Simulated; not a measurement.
# LiHfMg6: energies, forces and stress near the listed structure, part 2 of 2

How do energy, forces, pressure and gap of LiHfMg6 change under moves of single atoms, random distortions, further strains and shifts, distortions that keep the symmetry? Each case is one self-consistent run.

DFT PBE, scalar-relativistic, plane waves, PAW. Earlier steps stand in the parts before.

## (5) Random moves and strain, cell strained

Against the listed cell: strain xx, yy, zz, yz, xz, xy = +5.9, +4.5, +4.2, +0.1, +0.0, -0.3 %; atoms moved by 0.06 Å root mean square, at most 0.08 Å.

File input.yaml:

```yaml
crystal:
  lattice:
    - [5.3676204963, -0.013537952, -0.0014197103]
    - [-0.0099955922, 3.3144448869, 5.754431999]
    - [0.006906477, -3.2997715901, 5.7460126162]
  atoms:
    - { symbol: Li, position: [-9.46672e-05, 0.8238991786, 0.8280190056] }
    - { symbol: Mg, position: [-0.0029484888, 0.3419020904, 0.8210103692] }
    - { symbol: Mg, position: [0.0107072547, 0.8352988179, 0.336251714] }
    - { symbol: Mg, position: [0.0009387831, 0.3338398044, 0.3461676914] }
    - { symbol: Mg, position: [0.5007810044, 0.1642546511, 0.6697987246] }
    - { symbol: Mg, position: [0.4916968977, 0.66958138, 0.1710416441] }
    - { symbol: Mg, position: [0.4908843376, 0.162510861, 0.1601666036] }
    - { symbol: Hf, position: [0.5080329063, 0.6687122166, 0.6675432473] }
basis:
  ecutwfc: 420
kpoints:
  mp_grid: { grid: [6, 6, 6] }
hamiltonian:
  xc: pbe
scf:
  occupations: { method: gaussian, width: 0.1 }
output:
  forces: true
  stress: true
  eigenvalues: true
```

Launch:

```
$ dft run input.yaml --threads 1 --pin off --max-ram 2560MiB --backend cpu --events-out ev --progress --plain --runs-dir out
```

What it wrote (excerpt; [...] marks lines left out):

```text
Warning: RAYON_NUM_THREADS=1 ignored (pool sized by the plan → 1); use --threads N
[...]
Pseudopotentials: kind: paw
Pseudopotential: Li, paw, valence charge 3, recommended cutoff 420 eV (normal), Li.paw
Pseudopotential: Mg, paw, valence charge 10, recommended cutoff 420 eV (normal), Mg.paw
Pseudopotential: Hf, paw, valence charge 26, recommended cutoff 420 eV (normal), Hf.paw
Functional definition: PBE
[...]
Crystal: 8 atoms, lattice volume = 204.146 Å³
Basis set: ecut = 420 eV, 3959 PW (Γ), exchange–correlation on 72×90×90 points (8 copies of the dense FFT grid, shifted against one another)
Bands: 54, of which v1, the nominal top of the filled ones, is band 45 counted from 1 (44 counted from 0)
Symmetry: 1 space group operations
Space group: P1 (ITA 1), of the structure as read, at distance tolerance 5.9e-5 Å
k-points: 112 of 216 (time reversal used)
[...]
SCF converged after 7 iterations
Free energy (F): -27467.482247 eV
[...]
E sigma→0 (E₀):  -27467.465033 eV
Entropy (-TS):   -0.034428 eV (-4.304 meV/atom)
Fermi energy:    5.667734 eV
[...]
--- Forces (eV/Å), atoms counted from 1 ---
  atom   1  Li     0.02240174    -0.00499182     0.05476976
  atom   2  Mg     0.04775644     0.06783969     0.22579599
  atom   3  Mg    -0.14657107    -0.19177505     0.11823893
  atom   4  Mg    -0.07897010     0.08072375    -0.19075721
  atom   5  Mg    -0.00793218    -0.07402536     0.03032755
  atom   6  Mg     0.14679032     0.08643874    -0.05410193
  atom   7  Mg     0.15436164     0.01784016     0.08176205
  atom   8  Hf    -0.13782809     0.01793097    -0.26602580
[...]
--- Stress (GPa, compression-positive) ---
       -5.106939       0.026435      -0.010794
        0.026435      -4.289601      -0.049322
       -0.010794      -0.049322      -3.811240
  P = ⅓ Tr σ = -4.4026 GPa (-44.026 kbar)
--- Band table (eV; the first three rows and the last of 112) ---
[...]
```

It took 2.4 min on 1 thread of an x86-64 CPU, shared host; peak memory 0.99 GiB.

## (6) A change within the space group

What differs from the listed cell: strain xx, yy, zz, yz, xz, xy = -0.5, +3.5, +1.4, +0.0, +0.0, +0.0 %; atoms moved by 0.06 Å root mean square, at most 0.08 Å.

File input.yaml:

```yaml
crystal:
  lattice:
    - [5.0473237073, 0.0, 0.0]
    - [0.0, 3.2746334763, 5.5919051577]
    - [0.0, -3.2746334763, 5.5919051577]
  atoms:
    - { symbol: Li, position: [0.0, 0.8337092081, 0.8337092081] }
    - { symbol: Mg, position: [0.0, 0.3412402983, 0.8341256904] }
    - { symbol: Mg, position: [0.0, 0.8341256904, 0.3412402983] }
    - { symbol: Mg, position: [0.0, 0.3407062776, 0.3407062776] }
    - { symbol: Mg, position: [0.5, 0.1484999224, 0.680521952] }
    - { symbol: Mg, position: [0.5, 0.680521952, 0.1484999224] }
    - { symbol: Mg, position: [0.5, 0.1574346018, 0.1574346018] }
    - { symbol: Hf, position: [0.5, 0.6637610495, 0.6637610495] }
basis:
  ecutwfc: 420
kpoints:
  mp_grid: { grid: [8, 8, 8] }
hamiltonian:
  xc: pbe
scf:
  occupations: { method: gaussian, width: 0.1 }
output:
  forces: true
  stress: true
  eigenvalues: true
```

Launch:

```
$ dft run input.yaml --threads 1 --pin off --max-ram 2560MiB --backend cpu --events-out ev --progress --plain --runs-dir out
```

What it wrote (excerpt; [...] marks lines left out):

```text
Warning: RAYON_NUM_THREADS=1 ignored (pool sized by the plan → 1); use --threads N
[...]
Pseudopotentials: kind: paw
Pseudopotential: Li, paw, valence charge 3, recommended cutoff 420 eV (normal), Li.paw
Pseudopotential: Mg, paw, valence charge 10, recommended cutoff 420 eV (normal), Mg.paw
Pseudopotential: Hf, paw, valence charge 26, recommended cutoff 420 eV (normal), Hf.paw
Functional definition: PBE
[...]
Crystal: 8 atoms, lattice volume = 184.848 Å³
Basis set: ecut = 420 eV, 3617 PW (Γ), exchange–correlation on 72×90×90 points (8 copies of the dense FFT grid, shifted against one another)
Bands: 54, of which v1, the nominal top of the filled ones, is band 45 counted from 1 (44 counted from 0)
Symmetry: 4 space group operations
Space group: Amm2 (ITA 38), of the structure as read, at distance tolerance 5.7e-5 Å
k-points: 105 of 512 (time reversal used)
[...]
SCF converged after 8 iterations
Free energy (F): -27467.873513 eV
[...]
E sigma→0 (E₀):  -27467.856884 eV
Entropy (-TS):   -0.033259 eV (-4.157 meV/atom)
Fermi energy:    6.495311 eV
[...]
--- Forces (eV/Å), atoms counted from 1 ---
  atom   1  Li    -0.00000000     0.00000000    -0.06071460
  atom   2  Mg     0.00000000     0.08376376     0.07607722
  atom   3  Mg     0.00000000    -0.08376376     0.07607722
  atom   4  Mg    -0.00000000     0.00000000    -0.07634408
  atom   5  Mg     0.00000000     0.24802858    -0.00754916
  atom   6  Mg    -0.00000000    -0.24802858    -0.00754916
  atom   7  Mg     0.00000000     0.00000000     0.26359243
  atom   8  Hf    -0.00000000     0.00000000    -0.26363353
[...]
--- Stress (GPa, compression-positive) ---
       -0.578349      -0.000000      -0.000000
       -0.000000      -2.014562      -0.000000
       -0.000000      -0.000000      -2.169435
  P = ⅓ Tr σ = -1.5874 GPa (-15.874 kbar)
--- Band table (eV; the first three rows and the last of 105) ---
[...]
```

It took 2.1 min on 1 thread of an x86-64 CPU, shared host; peak memory 0.91 GiB.

## (7) A distortion of lower symmetry

The change: strain xx, yy, zz, yz, xz, xy = +1.7, +4.1, -6.1, +0.0, +0.0, -5.3 %; atoms moved by 0.15 Å root mean square, at most 0.30 Å.

File input.yaml:

```yaml
crystal:
  lattice:
    - [5.1561343625, -0.2683759544, 0.0]
    - [-0.1675330568, 3.2935612616, 5.178349871]
    - [0.1675330568, -3.2935612616, 5.178349871]
  atoms:
    - { symbol: Li, position: [0.0, 0.805248857, 0.805248857] }
    - { symbol: Mg, position: [-0.0170149989, 0.3316035444, 0.8450844703] }
    - { symbol: Mg, position: [0.0170149989, 0.8450844703, 0.3316035444] }
    - { symbol: Mg, position: [0.0, 0.3382579842, 0.3382579842] }
    - { symbol: Mg, position: [0.5215285086, 0.179886866, 0.6741866756] }
    - { symbol: Mg, position: [0.4784714914, 0.6741866756, 0.179886866] }
    - { symbol: Mg, position: [0.5, 0.1682192706, 0.1682192706] }
    - { symbol: Hf, position: [0.5, 0.657511332, 0.657511332] }
basis:
  ecutwfc: 420
kpoints:
  mp_grid: { grid: [8, 8, 8] }
hamiltonian:
  xc: pbe
scf:
  occupations: { method: gaussian, width: 0.1 }
output:
  forces: true
  stress: true
  eigenvalues: true
  populations: true
```

Launch:

```
$ dft run input.yaml --threads 1 --pin off --max-ram 2560MiB --backend cpu --events-out ev --progress --plain --runs-dir out
```

What it wrote:

```text
Warning: RAYON_NUM_THREADS=1 ignored (pool sized by the plan → 1); use --threads N
Engine: dft, x86_64-unknown-linux-gnu
Pseudopotentials: kind: paw
Pseudopotential: Li, paw, valence charge 3, recommended cutoff 420 eV (normal), Li.paw
Pseudopotential: Mg, paw, valence charge 10, recommended cutoff 420 eV (normal), Mg.paw
Pseudopotential: Hf, paw, valence charge 26, recommended cutoff 420 eV (normal), Hf.paw
Functional definition: PBE
  parameter kappa = 0.804
  parameter beta = 0.06672455060314922
  exchange = pbe_x(kappa = kappa, mu = beta*pi^2/3)
  correlation = pbe_c(beta = beta)
Crystal: 8 atoms, lattice volume = 175.412 Å³
Basis set: ecut = 420 eV, 3453 PW (Γ), exchange–correlation on 72×90×90 points (8 copies of the dense FFT grid, shifted against one another)
Bands: 54, of which v1, the nominal top of the filled ones, is band 45 counted from 1 (44 counted from 0)
Symmetry: 2 space group operations
Space group: C2 (ITA 5), of the structure as read, at distance tolerance 5.6e-5 Å
k-points: 150 of 512 (time reversal used)
Non-local potential: Li, projectors of the file, l = 0: 3, l = 1: 2, l = 2: 1
Non-local potential: Mg, projectors of the file, l = 0: 3, l = 1: 2, l = 2: 1
Non-local potential: Hf, projectors of the file, l = 0: 3, l = 1: 2, l = 2: 2, l = 3: 3
PAW form: soft (Blöchl's): semilocal exchange-correlation on the pseudo side does not see the compensation charge
PAW one-centre angular grid: Li, 110 points (default); XC on 64 Gauss nodes
PAW one-centre angular grid: Mg, 110 points (default); XC on 64 Gauss nodes
PAW one-centre angular grid: Hf, 590 points (default); XC on 64 Gauss nodes
Initial density: superposition of atomic densities (neutral atoms: chi_scale 0, normalization atom), corrected by the library's trained network
Initial wavefunctions: pseudopotential atomic-orbital guess
Functional: x = pbe(κ = 0.804, μ = 0.2195149727645171), c = pbe(β = 0.06672455060314922)
SCF iter   1: F=—  HF=-27467.369376 eV  |F-HF|=—  |Δ(HF+E_count)|=         —  Δρ=2.80e-3  dr2=2.44e-2  ethr=1.77e-3  ⟨swp⟩=7.2  Hψ=33207  notcnv=0
preconditioner: auto → Kerker (q_TF=auto, 2.437 Å⁻¹)  [metal: Δε(μ)=0.003 eV  Ē_g=9.014 eV  σ=0.100 eV  W_gap=0.02  n_scr=40 (ndim 8)  ℏωp=15.6 eV  f_vac=0.000  D(μ)=5.14/eV (n_scr^D=32)]
SCF iter   2: F=—  HF=-27467.365315 eV  |F-HF|=—  |Δ(HF+E_count)|=   4.06e-3  Δρ=1.65e-3  dr2=8.27e-3  ethr=2.75e-5  ⟨swp⟩=1.5  Hψ=9849  notcnv=0
SCF iter   3: F=—  HF=-27467.364225 eV  |F-HF|=—  |Δ(HF+E_count)|=   1.09e-3  Δρ=4.74e-4  dr2=9.89e-4  ethr=9.29e-6  ⟨swp⟩=2.0  Hψ=10013  notcnv=0
SCF iter   4: F=—  HF=-27467.363850 eV  |F-HF|=—  |Δ(HF+E_count)|=   3.76e-4  Δρ=2.60e-4  dr2=2.71e-4  ethr=1.11e-6  ⟨swp⟩=2.0  Hψ=13476  notcnv=0
SCF iter   5: F=—  HF=-27467.363762 eV  |F-HF|=—  |Δ(HF+E_count)|=   8.72e-5  Δρ=8.37e-5  dr2=2.87e-5  ethr=3.04e-7  ⟨swp⟩=2.0  Hψ=10462  notcnv=0
SCF iter   6: F=—  HF=-27467.363726 eV  |F-HF|=—  |Δ(HF+E_count)|=   3.61e-5  Δρ=2.26e-5  dr2=1.64e-6  ethr=3.22e-8  ⟨swp⟩=2.0  Hψ=13457  notcnv=0
SCF iter   7: F=—  HF=-27467.363726 eV  |F-HF|=—  |Δ(HF+E_count)|=   4.20e-7  Δρ=7.14e-6  dr2=1.53e-7  ethr=1.84e-9  ⟨swp⟩=2.0  Hψ=12404  notcnv=0
```

Run time: 2.5 min. Hardware: 1 thread of an x86-64 CPU, shared host.

Time ran out before the run ended; nothing from it is used below.

## (8) Results

This closing draws on all 2 parts.

```
step                                    case  energy (meV/atom)  pressure (GPa)  largest force (eV/Å)  gap on the mesh (eV)
   2              a change within a subgroup               +0.0             1.5                  0.22                  0.00
   3          a distortion of lower symmetry             +60.8*            -2.9                  0.42                  0.00
   4                          one atom moved              -6.7*             0.1                  0.32                  0.00
   5  random moves and strain, cell strained              +50.3            -4.4                  0.30                  0.00
   6         a change within the space group              +1.3*            -1.6                  0.26                  0.00
   7          a distortion of lower symmetry            timeout
```

Energies are counted from step 2, with the smearing taken to zero; a star marks another k mesh, which can shift energies by itself, so starred rows don't rank against the others. A gap of 0.00 means none on the mesh at this level.

**Reading.** Among the distorted cells of the listed formula and level the largest force, 0.42 eV/Å, acts on Mg6 in step 3. The pressure is 1.5 GPa in the smallest cell and -4.4 GPa in the largest; between them shape and moved atoms count too. The distorted cells of the listed formula and level show no gap on the mesh. The runs treat Hf without spin-orbit coupling.
